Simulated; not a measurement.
# Al2O3: a relaxation, part 2 of 3

Aim: relax the cell and atoms of Al2O3.

DFT LDA, scalar-relativistic, plane waves, PAW. Earlier steps stand in the parts before.

### Step 3. Coarse relaxation

Contents of input.yaml:

```yaml
crystal:
  lattice:
    - [1.336959, -4.477065, 0.0]
    - [1.336959, 4.477065, 0.0]
    - [0.0, 0.0, 7.045032]
  atoms:
    - { symbol: Al, position: [0.0, 0.0, 0.5] }
    - { symbol: Al, position: [0.246019, 0.753981, 0.75] }
    - { symbol: Al, position: [0.753981, 0.246019, 0.25] }
    - { symbol: Al, position: [0.0, 0.0, 0.0] }
    - { symbol: O, position: [0.6332, 0.3668, 0.919938] }
    - { symbol: O, position: [0.892661, 0.107339, 0.75] }
    - { symbol: O, position: [0.3668, 0.6332, 0.080062] }
    - { symbol: O, position: [0.3668, 0.6332, 0.419938] }
    - { symbol: O, position: [0.107339, 0.892661, 0.25] }
    - { symbol: O, position: [0.6332, 0.3668, 0.580062] }
basis:
  ecutwfc: 420
kpoints:
  mp_grid: { grid: [8, 8, 4] }
hamiltonian:
  xc: lda
scf:
  occupations: { method: gaussian, width: 0.1 }
output:
  forces: true
  stress: true
  eigenvalues: true
relax:
  adjacent_minimum: "off"
  f_tol: 0.05
  max_steps: 80
  cell: { stress_tol: 0.5 }
```

Command:

```sh
dft run input.yaml --threads 2 --pin off --max-ram 5120MiB --backend cpu --events-out ev --progress --plain --runs-dir out
```

Output:

```text
Warning: RAYON_NUM_THREADS=2 ignored (pool sized by the plan → 2); use --threads N
Engine: dft, x86_64-unknown-linux-gnu
Pseudopotentials: kind: paw
Pseudopotential: Al, paw, valence charge 3, recommended cutoff 420 eV (normal), Al.paw
Pseudopotential: O, paw, valence charge 6, recommended cutoff 420 eV (normal), O.paw
Functional definition: SPW92
  exchange = slater_x
  correlation = pw_c
Crystal: 10 atoms, lattice volume = 84.338 Å³
Basis set: ecut = 420 eV, 1677 PW (Γ)
Bands: 34, of which v1, the nominal top of the filled ones, is band 24 counted from 1 (23 counted from 0)
Symmetry: 8 space group operations
Space group: Cmcm (ITA 63), of the structure as read, at distance tolerance 4.4e-5 Å
k-points: 63 of 256
Non-local potential: Al, projectors of the file, l = 0: 2, l = 1: 2, l = 2: 1
Non-local potential: O, projectors of the file, l = 0: 2, l = 1: 2, l = 2: 1
PAW form: soft (Blöchl's): semilocal exchange-correlation on the pseudo side does not see the compensation charge
PAW frozen core: Al, regenerated for the run's functional, and the local potential with it (the file was generated under x = pbe(κ = 0.804, μ = 0.2195149727645171), c = pbe(β = 0.06672455060314922))
PAW frozen core: O, regenerated for the run's functional, and the local potential with it (the file was generated under x = pbe(κ = 0.804, μ = 0.2195149727645171), c = pbe(β = 0.06672455060314922))
PAW one-centre angular grid: Al, 110 points (default); XC on 64 Gauss nodes
PAW one-centre angular grid: O, 110 points (default); XC on 64 Gauss nodes
Initial density: superposition of atomic densities (neutral atoms: chi_scale 0, normalization atom), corrected by the library's trained network
Initial wavefunctions: pseudopotential atomic-orbital guess
Functional: x = slater, c = lda
SCF iter   1: F=—  HF=-5397.059052 eV  |F-HF|=—  |Δ(HF+E_count)|=         —  Δρ=1.71e-2  dr2=2.10e-1  ethr=1.77e-3  ⟨swp⟩=8.2  Hψ=11534  notcnv=0  defer=19
preconditioner: auto → Resta (q_TF=auto, 2.484 Å⁻¹)  ε∞=3.9  [insulator: Δε(μ)=4.057 eV  Ē_g=16.371 eV  σ=0.100 eV  W_gap=1.00  n_scr=18 (ndim 8)  ℏωp=28.0 eV  f_vac=0.000  D(μ)=0.00/eV (n_scr^D=0)  ε∞_Penn≈3.9]
SCF iter   2: F=—  HF=-5396.996536 eV  |F-HF|=—  |Δ(HF+E_count)|=   6.25e-2  Δρ=3.79e-3  dr2=4.91e-3  ethr=4.38e-4  ⟨swp⟩=2.4  Hψ=4124  notcnv=0  defer=212
SCF iter   3: F=—  HF=-5396.995288 eV  |F-HF|=—  |Δ(HF+E_count)|=   1.25e-3  Δρ=1.88e-3  dr2=1.50e-3  ethr=1.02e-5  ⟨swp⟩=1.2  Hψ=1987  notcnv=0  defer=212
SCF iter   4: F=—  HF=-5396.994785 eV  |F-HF|=—  |Δ(HF+E_count)|=   5.03e-4  Δρ=1.26e-4  dr2=7.95e-6  ethr=3.13e-6  ⟨swp⟩=2.0  Hψ=3107  notcnv=0  defer=212
SCF iter   5: F=—  HF=-5396.994783 eV  |F-HF|=—  |Δ(HF+E_count)|=   2.57e-6  Δρ=3.88e-5  dr2=8.36e-7  ethr=1.66e-8  ⟨swp⟩=2.8  Hψ=3313  notcnv=0  defer=212
SCF iter   6: F=—  HF=-5396.994783 eV  |F-HF|=—  |Δ(HF+E_count)|=   1.61e-7  Δρ=1.89e-5  dr2=2.37e-7  ethr=2.08e-10  ⟨swp⟩=11.5  Hψ=10862  notcnv=0
SCF iter   7: F=-5396.994783 eV  HF=-5396.994783 eV  |F-HF|=1.05e-8  |Δ(HF+E_count)|=   5.87e-8  Δρ=4.08e-6  dr2=1.29e-8  ethr=2.08e-10  ⟨swp⟩=4.0  Hψ=6397  notcnv=0
SCF 1 converged in 7 iterations: F = -5396.994783 eV  dr2 = 1.29e-8
relax step   1: F+E_penalty+E_count = -5396.99478260 eV  Δ(F+E_penalty+E_count) = +0.000e0 eV  max|allowed force component| = 2.662e-1 eV/Å  Δτ_max = 0.0000 Å  P = -12.075 GPa  Ω = 84.338 Å³  (7 SCF iters, dr2 threshold 1.00e-7 eV, accepted)
Crystal: 10 atoms, lattice volume = 82.059 Å³
Basis set: ecut = 420 eV, 1593 PW (Γ)
Initial density: handed on by an earlier stage of this run
Initial wavefunctions: those handed on with the density
iter 1 solved again at ethr=4.55e-5 eV; its pass at ethr=3.10e-3 eV (dr2=2.18e-2 eV) is discarded
SCF iter   1: F=—  HF=-5397.153732 eV  |F-HF|=—  |Δ(HF+E_count)|=         —  Δρ=5.97e-3  dr2=2.26e-2  ethr=4.55e-5  ⟨swp⟩=1.4  Hψ=10338  notcnv=0
preconditioner: auto → Resta (q_TF=auto, 2.495 Å⁻¹)  ε∞=3.8  [insulator: Δε(μ)=4.595 eV  Ē_g=16.843 eV  σ=0.100 eV  W_gap=1.00  n_scr=18 (ndim 8)  ℏωp=28.4 eV  f_vac=0.000  D(μ)=0.00/eV (n_scr^D=0)  ε∞_Penn≈3.8]
SCF iter   2: F=—  HF=-5397.146753 eV  |F-HF|=—  |Δ(HF+E_count)|=   6.98e-3  Δρ=2.07e-3  dr2=1.99e-3  ethr=4.55e-5  ⟨swp⟩=2.2  Hψ=3404  notcnv=0
SCF iter   3: F=—  HF=-5397.146086 eV  |F-HF|=—  |Δ(HF+E_count)|=   6.66e-4  Δρ=8.94e-4  dr2=4.34e-4  ethr=4.15e-6  ⟨swp⟩=2.0  Hψ=3253  notcnv=0
SCF iter   4: F=—  HF=-5397.145946 eV  |F-HF|=—  |Δ(HF+E_count)|=   1.40e-4  Δρ=1.64e-4  dr2=1.49e-5  ethr=9.05e-7  ⟨swp⟩=2.2  Hψ=3207  notcnv=0
SCF iter   5: F=—  HF=-5397.145944 eV  |F-HF|=—  |Δ(HF+E_count)|=   2.07e-6  Δρ=6.84e-5  dr2=2.46e-6  ethr=3.10e-8  ⟨swp⟩=2.0  Hψ=3202  notcnv=0
SCF iter   6: F=-5397.145944 eV  HF=-5397.145944 eV  |F-HF|=6.22e-8  |Δ(HF+E_count)|=   3.44e-7  Δρ=1.85e-5  dr2=1.92e-7  ethr=2.08e-9  ⟨swp⟩=6.5  Hψ=9243  notcnv=0
SCF 2 converged in 6 iterations: F = -5397.145944 eV  dr2 = 1.92e-7
relax step   2: F+E_penalty+E_count = -5397.14594393 eV  Δ(F+E_penalty+E_count) = -1.512e-1 eV  max|allowed force component| = 1.299e-1 eV/Å  Δτ_max = 0.0277 Å  P = -6.448 GPa  Ω = 82.059 Å³  energy of the carried Pulay correction = +1.714e-2 eV  (6 SCF iters, dr2 threshold 1.00e-6 eV, accepted)
Crystal: 10 atoms, lattice volume = 79.528 Å³
Basis set: ecut = 420 eV, 1581 PW (Γ)
iter 1 solved again at ethr=5.44e-5 eV; its pass at ethr=3.10e-3 eV (dr2=2.61e-2 eV) is discarded
SCF iter   1: F=—  HF=-5397.224372 eV  |F-HF|=—  |Δ(HF+E_count)|=         —  Δρ=6.61e-3  dr2=2.81e-2  ethr=5.44e-5  ⟨swp⟩=1.3  Hψ=11233  notcnv=0
preconditioner: auto → Resta (q_TF=auto, 2.508 Å⁻¹)  ε∞=3.8  [insulator: Δε(μ)=4.930 eV  Ē_g=17.223 eV  σ=0.100 eV  W_gap=1.00  n_scr=18 (ndim 8)  ℏωp=28.8 eV  f_vac=0.000  D(μ)=0.00/eV (n_scr^D=0)  ε∞_Penn≈3.8]
SCF iter   2: F=—  HF=-5397.215285 eV  |F-HF|=—  |Δ(HF+E_count)|=   9.09e-3  Δρ=1.71e-3  dr2=1.33e-3  ethr=5.44e-5  ⟨swp⟩=2.0  Hψ=3304  notcnv=0
SCF iter   3: F=—  HF=-5397.214787 eV  |F-HF|=—  |Δ(HF+E_count)|=   4.98e-4  Δρ=8.55e-4  dr2=3.76e-4  ethr=2.78e-6  ⟨swp⟩=1.0  Hψ=2142  notcnv=0
SCF iter   4: F=—  HF=-5397.214657 eV  |F-HF|=—  |Δ(HF+E_count)|=   1.30e-4  Δρ=1.39e-4  dr2=1.20e-5  ethr=7.82e-7  ⟨swp⟩=2.0  Hψ=3616  notcnv=0
SCF iter   5: F=—  HF=-5397.214655 eV  |F-HF|=—  |Δ(HF+E_count)|=   1.65e-6  Δρ=7.35e-5  dr2=3.00e-6  ethr=2.08e-9  ⟨swp⟩=8.4  Hψ=10773  notcnv=0
SCF iter   6: F=-5397.214655 eV  HF=-5397.214655 eV  |F-HF|=2.58e-7  |Δ(HF+E_count)|=   5.82e-7  Δρ=2.60e-5  dr2=3.85e-7  ethr=2.08e-9  ⟨swp⟩=5.0  Hψ=8029  notcnv=0
SCF 3 converged in 6 iterations: F = -5397.214655 eV  dr2 = 3.85e-7
relax step   3: F+E_penalty+E_count = -5397.21465466 eV  Δ(F+E_penalty+E_count) = -6.871e-2 eV  max|allowed force component| = 1.122e-1 eV/Å  Δτ_max = 0.0103 Å  P = +0.921 GPa  Ω = 79.528 Å³  energy of the carried Pulay correction = +3.675e-2 eV  (6 SCF iters, dr2 threshold 1.00e-6 eV, accepted)
Crystal: 10 atoms, lattice volume = 79.715 Å³
iter 1 solved again at ethr=1.08e-6 eV; its pass at ethr=3.10e-3 eV (dr2=5.20e-4 eV) is discarded
SCF iter   1: F=—  HF=-5397.214914 eV  |F-HF|=—  |Δ(HF+E_count)|=         —  Δρ=9.35e-4  dr2=5.31e-4  ethr=1.08e-6  ⟨swp⟩=2.6  Hψ=9907  notcnv=0
preconditioner: auto → Resta (q_TF=auto, 2.507 Å⁻¹)  ε∞=3.8  [insulator: Δε(μ)=4.853 eV  Ē_g=17.150 eV  σ=0.100 eV  W_gap=1.00  n_scr=18 (ndim 8)  ℏωp=28.8 eV  f_vac=0.000  D(μ)=0.00/eV (n_scr^D=0)  ε∞_Penn≈3.8]
SCF iter   2: F=—  HF=-5397.214742 eV  |F-HF|=—  |Δ(HF+E_count)|=   1.72e-4  Δρ=3.98e-4  dr2=1.05e-4  ethr=1.08e-6  ⟨swp⟩=2.3  Hψ=3525  notcnv=0
SCF iter   3: F=—  HF=-5397.214702 eV  |F-HF|=—  |Δ(HF+E_count)|=   4.02e-5  Δρ=1.42e-4  dr2=1.35e-5  ethr=2.18e-7  ⟨swp⟩=2.9  Hψ=3517  notcnv=0
SCF iter   4: F=-5397.214697 eV  HF=-5397.214698 eV  |F-HF|=2.84e-7  |Δ(HF+E_count)|=   4.38e-6  Δρ=3.08e-5  dr2=5.41e-7  ethr=2.08e-9  ⟨swp⟩=4.9  Hψ=10528  notcnv=0
SCF 4 converged in 4 iterations: F = -5397.214697 eV  dr2 = 5.41e-7
relax step   4: F+E_penalty+E_count = -5397.21469744 eV  Δ(F+E_penalty+E_count) = -4.279e-5 eV  max|allowed force component| = 3.255e-2 eV/Å  Δτ_max = 0.0063 Å  P = +0.156 GPa  Ω = 79.715 Å³  energy of the carried Pulay correction = +3.528e-2 eV  (4 SCF iters, dr2 threshold 1.00e-6 eV, accepted)
Initial wavefunctions: pseudopotential atomic-orbital guess (no wavefunctions were taken with the density)
iter 1 solved again at ethr=1.55e-7 eV; its pass at ethr=3.10e-3 eV (dr2=7.43e-5 eV) is discarded
SCF iter   1: F=—  HF=-5397.187819 eV  |F-HF|=—  |Δ(HF+E_count)|=         —  Δρ=6.10e-4  dr2=4.15e-5  ethr=1.55e-7  ⟨swp⟩=3.0  Hψ=17092  notcnv=0
preconditioner: auto → Resta (q_TF=auto, 2.507 Å⁻¹)  ε∞=3.8  [insulator: Δε(μ)=4.856 eV  Ē_g=17.152 eV  σ=0.100 eV  W_gap=1.00  n_scr=18 (ndim 8)  ℏωp=28.8 eV  f_vac=0.000  D(μ)=0.00/eV (n_scr^D=0)  ε∞_Penn≈3.8]
SCF iter   2: F=—  HF=-5397.187815 eV  |F-HF|=—  |Δ(HF+E_count)|=   4.02e-6  Δρ=2.88e-4  dr2=9.65e-6  ethr=8.64e-8  ⟨swp⟩=2.0  Hψ=3167  notcnv=0
SCF iter   3: F=—  HF=-5397.187815 eV  |F-HF|=—  |Δ(HF+E_count)|=   4.11e-7  Δρ=8.04e-5  dr2=6.53e-7  ethr=2.01e-8  ⟨swp⟩=1.0  Hψ=2142  notcnv=0
SCF iter   4: F=-5397.187815 eV  HF=-5397.187815 eV  |F-HF|=1.94e-9  |Δ(HF+E_count)|=   1.05e-7  Δρ=2.81e-6  dr2=3.38e-9  ethr=2.08e-11  ⟨swp⟩=5.7  Hψ=10430  notcnv=0
SCF 5 converged in 4 iterations: F = -5397.187815 eV  dr2 = 3.38e-9
relax step   5: F+E_penalty+E_count = -5397.18781522 eV  Δ(F+E_penalty+E_count) = +2.688e-2 eV  max|allowed force component| = 3.195e-2 eV/Å  Δτ_max = 0.0000 Å  P = -0.428 GPa  Ω = 79.715 Å³  stress off target by 8.93e-1 GPa  SCF on the basis re-selected at this cell (its energy is not comparable with the rows above)  (4 SCF iters)
basis re-selected at this cell: Δ(F+E_penalty+E_count) = +2.688e-2 eV, ΔP = -0.585 GPa vs the last step (what re-selecting the basis moved, of the pressure what is left beyond the Pulay correction that the steps carried, after the strain that the cell walked since its last selection, with what the two solves' SCF thresholds leave and, on support functions, any second-order correction that the steps lacked; it is no measure of the basis error at this ecutwfc). This SCF's stress stands 8.93e-1 GPa from its target on what of the cell is left free (relax.cell.stress_tol is 5.00e-1 GPa) and its largest allowed force component is 3.19e-2 eV/Å (relax.f_tol is 5.00e-2 eV/Å): not within both, so this SCF does not close the relaxation
Crystal: 10 atoms, lattice volume = 79.518 Å³
iter 1 solved again at ethr=5.30e-7 eV; its pass at ethr=3.10e-3 eV (dr2=2.55e-4 eV) is discarded
SCF iter   1: F=—  HF=-5397.190169 eV  |F-HF|=—  |Δ(HF+E_count)|=         —  Δρ=6.46e-4  dr2=2.79e-4  ethr=5.30e-7  ⟨swp⟩=2.0  Hψ=9581  notcnv=0
preconditioner: auto → Resta (q_TF=auto, 2.508 Å⁻¹)  ε∞=3.8  [insulator: Δε(μ)=4.879 eV  Ē_g=17.183 eV  σ=0.100 eV  W_gap=1.00  n_scr=18 (ndim 8)  ℏωp=28.9 eV  f_vac=0.000  D(μ)=0.00/eV (n_scr^D=0)  ε∞_Penn≈3.8]
SCF iter   2: F=—  HF=-5397.190085 eV  |F-HF|=—  |Δ(HF+E_count)|=   8.38e-5  Δρ=2.61e-4  dr2=4.04e-5  ethr=5.30e-7  ⟨swp⟩=2.1  Hψ=3162  notcnv=0
SCF iter   3: F=—  HF=-5397.190072 eV  |F-HF|=—  |Δ(HF+E_count)|=   1.30e-5  Δρ=1.08e-4  dr2=7.17e-6  ethr=8.41e-8  ⟨swp⟩=2.1  Hψ=3300  notcnv=0
SCF iter   4: F=-5397.190069 eV  HF=-5397.190070 eV  |F-HF|=1.87e-7  |Δ(HF+E_count)|=   2.29e-6  Δρ=2.17e-5  dr2=2.71e-7  ethr=2.08e-9  ⟨swp⟩=4.1  Hψ=9822  notcnv=0
SCF 6 converged in 4 iterations: F = -5397.190069 eV  dr2 = 2.71e-7
relax step   6: F+E_penalty+E_count = -5397.19006945 eV  Δ(F+E_penalty+E_count) = -2.254e-3 eV  max|allowed force component| = 1.669e-2 eV/Å  Δτ_max = 0.0031 Å  P = +0.061 GPa  Ω = 79.518 Å³  energy of the carried Pulay correction = +1.594e-3 eV  (4 SCF iters, dr2 threshold 1.00e-6 eV, accepted)
iter 1 solved again at ethr=7.42e-8 eV; its pass at ethr=3.10e-3 eV (dr2=3.56e-5 eV) is discarded
SCF iter   1: F=—  HF=-5397.188554 eV  |F-HF|=—  |Δ(HF+E_count)|=         —  Δρ=3.70e-5  dr2=3.45e-7  ethr=7.42e-8  ⟨swp⟩=3.1  Hψ=17352  notcnv=0
preconditioner: auto → Resta (q_TF=auto, 2.508 Å⁻¹)  ε∞=3.8  [insulator: Δε(μ)=4.875 eV  Ē_g=17.180 eV  σ=0.100 eV  W_gap=1.00  n_scr=18 (ndim 8)  ℏωp=28.9 eV  f_vac=0.000  D(μ)=0.00/eV (n_scr^D=0)  ε∞_Penn≈3.8]
SCF iter   2: F=—  HF=-5397.188554 eV  |F-HF|=—  |Δ(HF+E_count)|=   7.38e-8  Δρ=1.74e-5  dr2=6.81e-8  ethr=7.19e-10  ⟨swp⟩=2.5  Hψ=3445  notcnv=0
SCF iter   3: F=—  HF=-5397.188554 eV  |F-HF|=—  |Δ(HF+E_count)|=  6.64e-10  Δρ=6.62e-6  dr2=1.42e-8  ethr=1.42e-10  ⟨swp⟩=2.0  Hψ=3292  notcnv=0
SCF iter   4: F=-5397.188554 eV  HF=-5397.188554 eV  |F-HF|=1.73e-10  |Δ(HF+E_count)|=   1.21e-9  Δρ=8.55e-7  dr2=4.39e-10  ethr=2.08e-11  ⟨swp⟩=7.1  Hψ=8475  notcnv=0
SCF 7 converged in 4 iterations: F = -5397.188554 eV  dr2 = 4.39e-10
relax step   7: F+E_penalty+E_count = -5397.18855377 eV  Δ(F+E_penalty+E_count) = +1.516e-3 eV  max|allowed force component| = 1.663e-2 eV/Å  Δτ_max = 0.0000 Å  P = +0.042 GPa  Ω = 79.518 Å³  stress off target by 2.83e-1 GPa  SCF on the basis re-selected at this cell (its energy is not comparable with the rows above)  (4 SCF iters)
basis re-selected at this cell: Δ(F+E_penalty+E_count) = +1.516e-3 eV, ΔP = -0.019 GPa vs the last step (what re-selecting the basis moved, of the pressure what is left beyond the Pulay correction that the steps carried, after the strain that the cell walked since its last selection, with what the two solves' SCF thresholds leave and, on support functions, any second-order correction that the steps lacked; it is no measure of the basis error at this ecutwfc). This SCF's stress stands 2.83e-1 GPa from its target on what of the cell is left free (relax.cell.stress_tol is 5.00e-1 GPa) and its largest allowed force component is 1.66e-2 eV/Å (relax.f_tol is 5.00e-2 eV/Å): within both
SCF converged after 4 iterations
Free energy (F): -5397.188554 eV
Harris-Foulkes:  -5397.188554 eV  (|F-HF|=1.73e-10)
Internal energy: -5397.188554 eV  (E = F + TS)
E sigma→0 (E₀):  -5397.188554 eV
Fermi energy:    11.972323 eV
--- Per-component energies (eV) ---
  E_band       = 104.557298
  E_kinetic    = 1181.281309
  E_local      = -1843.265377  (includes V_loc(G=0)·N_el)
  E_nonlocal   = 338.159683
  E_hartree    = 682.132465
  E_xc         = -605.858564
  E_vxc        = -694.425650  (∫ρ·V_xc dr)
  E_paw        = -2660.022621  (= ΣΔE_a)
  E_vpaw       = -241.473558  (= ΣTr[D̂ρ^β])
  E_aug_tail   = 0.015544  (compensation charges beyond the density's cutoff)
  E_ewald      = -2490.435388
  E_core_change = 0.804395  (= ΣΔE_core)
  E_smearing   = -0.000000  (= −TS)
  E_closure    = -0.000000  (closes the sum)
  Σ components = -5397.188554   (vs F -5397.188554, Δ=0.00e0)
--- Forces (eV/Å), atoms counted from 1 ---
  atom   1  Al    -0.00000000    -0.00000000    -0.00000000
  atom   2  Al     0.00000000     0.00867682    -0.00000000
  atom   3  Al    -0.00000000    -0.00867682     0.00000000
  atom   4  Al     0.00000000     0.00000000     0.00000000
  atom   5  O      0.00000000    -0.00410020     0.00208672
  atom   6  O     -0.00000000    -0.01663212     0.00000000
  atom   7  O     -0.00000000     0.00410020    -0.00208672
  atom   8  O     -0.00000000     0.00410020     0.00208672
  atom   9  O      0.00000000     0.01663212    -0.00000000
  atom  10  O      0.00000000    -0.00410020    -0.00208672
  max |Σ_I F_I| component: 5.20e-18 eV/Å
--- Stress (GPa, compression-positive) ---
        0.250387      -0.000000      -0.000000
       -0.000000       0.158491       0.000000
       -0.000000       0.000000      -0.283015
  P = ⅓ Tr σ = 0.0420 GPa (0.420 kbar)
--- Band table (eV; the first three rows and the last of 63) ---
  k-point 0: bands = ["-10.8626", "-9.1933", "-9.1038", "-8.3321", "-7.6633", "-7.5285", "1.2624", "3.0866", "3.2928", "3.6342", "4.1086", "4.7651", "4.9169", "6.8403", "6.9856", "7.2166", "7.4016", "7.5126", "7.7397", "7.9238", "8.1142", "8.4233", "8.7070", "9.5347", "14.4100", "16.3149", "18.4150", "18.6357", "19.4924", "19.8016", "21.1293", "21.3670", "21.3688", "21.7635"]
  k-point 1: bands = ["-10.7414", "-9.8361", "-8.4451", "-8.2543", "-7.8287", "-7.5564", "1.3440", "2.2593", "3.1884", "3.8315", "4.3116", "5.0405", "6.0185", "6.5922", "6.8979", "7.0411", "7.3053", "7.5296", "7.8290", "7.9694", "8.0790", "8.1592", "8.6815", "9.1065", "14.8475", "16.2522", "18.2225", "19.0796", "19.2190", "19.6943", "20.8649", "21.1465", "21.8737", "21.9819"]
  k-point 2: bands = ["-10.3881", "-10.3881", "-8.0846", "-8.0846", "-7.8476", "-7.8476", "1.6407", "1.6407", "3.2325", "3.2325", "5.3663", "5.3663", "6.4875", "6.4875", "7.0414", "7.0414", "7.2858", "7.2858", "7.5655", "7.5655", "8.1810", "8.1810", "8.6595", "8.6595", "15.6972", "15.6972", "18.5185", "18.5185", "19.6399", "19.6399", "20.9325", "20.9325", "21.5652", "21.5652"]
  k-point 62: bands = ["-9.4283", "-9.4283", "-9.3646", "-9.3646", "-7.8147", "-7.8147", "1.7229", "1.7229", "4.3496", "4.3496", "4.9893", "4.9893", "6.6947", "6.6947", "6.7501", "6.7501", "7.3873", "7.3873", "7.6672", "7.6672", "8.1951", "8.1951", "8.3842", "8.3842", "16.5917", "16.5917", "17.4474", "17.4474", "18.5127", "18.5127", "20.2779", "20.2779", "22.2326", "22.2326"]
--- Relaxed structure (5 steps of the walk, 5 accepted, 2 SCFs on fresh bases) ---
  F+E_penalty+E_count = -5397.18855377 eV   max|allowed force component| = 1.663e-2 eV/Å   (the final SCF, on the basis selected at the relaxed cell)
  cell:  # Å, volume = 79.5177 Å³
    - [1.319080852996317, -4.3925204146623775, 1.115109612787897e-17]
    - [1.319080852996317, 4.3925204146623775, -1.1151096127878973e-17]
    - [-6.0719050220889064e-33, -1.754717187621432e-17, 6.861968149392294]
  atoms:
    - { symbol: Al, position: [-1.1139731036813894e-19, 1.1139731036813894e-19, 0.5] }
    - { symbol: Al, position: [0.24732044225060423, 0.7526795577493957, 0.75] }
    - { symbol: Al, position: [0.7526795577493957, 0.24732044225060423, 0.25] }
    - { symbol: Al, position: [-1.1139731036813896e-19, 1.1139731036813896e-19, 4.4629837028532506e-20] }
    - { symbol: O, position: [0.6359801368052194, 0.3640198631947806, 0.9232889577024366] }
    - { symbol: O, position: [0.8955490164920105, 0.10445098350798954, 0.75] }
    - { symbol: O, position: [0.3640198631947806, 0.6359801368052194, 0.0767110422975636] }
    - { symbol: O, position: [0.3640198631947806, 0.6359801368052194, 0.4232889577024364] }
    - { symbol: O, position: [0.10445098350798954, 0.8955490164920105, 0.25] }
    - { symbol: O, position: [0.6359801368052194, 0.3640198631947806, 0.5767110422975636] }
```


The steps of the relaxation:

```csv
step,E - E(step 1) (eV/cell),largest force component (eV/Å),pressure (GPa),volume (Å³)
1,0.0000,0.2662,-12.08,84.34
2,-0.1512,0.1299,-6.45,82.06
3,-0.2199,0.1122,0.92,79.53
4,-0.2199,0.0326,0.16,79.71
5,-0.1930,0.0319,-0.43,79.71
6,-0.1953,0.0167,0.06,79.52
7,-0.1938,0.0166,0.04,79.52
```

Step 1 is the start. Steps 5, 7 each repeat the geometry before them on a plane-wave basis chosen anew, so the energy can jump there without any move.

Lengths and angles in the start's conventional setting:

|  | before | after | change |
| --- | --- | --- | --- |
| a (Å) | 2.674 | 2.638 | -1.3 % |
| b (Å) | 8.954 | 8.785 | -1.9 % |
| c (Å) | 7.045 | 6.862 | -2.6 % |
| volume (Å³/atom) | 8.43 | 7.95 | -5.7 % |
| shortest distance (Å) | 1.874 | 1.854 | -1.1 % |
| space group (0.01 Å) | Cmcm | Cmcm | same |

Forces and stress were held to the start's 8 operations: a distortion of lower symmetry was not tested.

(Continued in part 3 of 3.)

Cost: 4 timed runs behind this (inputs of 10 atoms) took 8.3 to 35 s of wall time each, on 2 threads of Intel Xeon Platinum 8259CL (Skylake/Cascade Lake). For example: LDA single point, 12 s; LDA cell relaxation (2 runs), 34 to 35 s each. The times give a sense of scale, and aren't a controlled comparison. The hosts were shared, so the times are rough. The program was a development build.
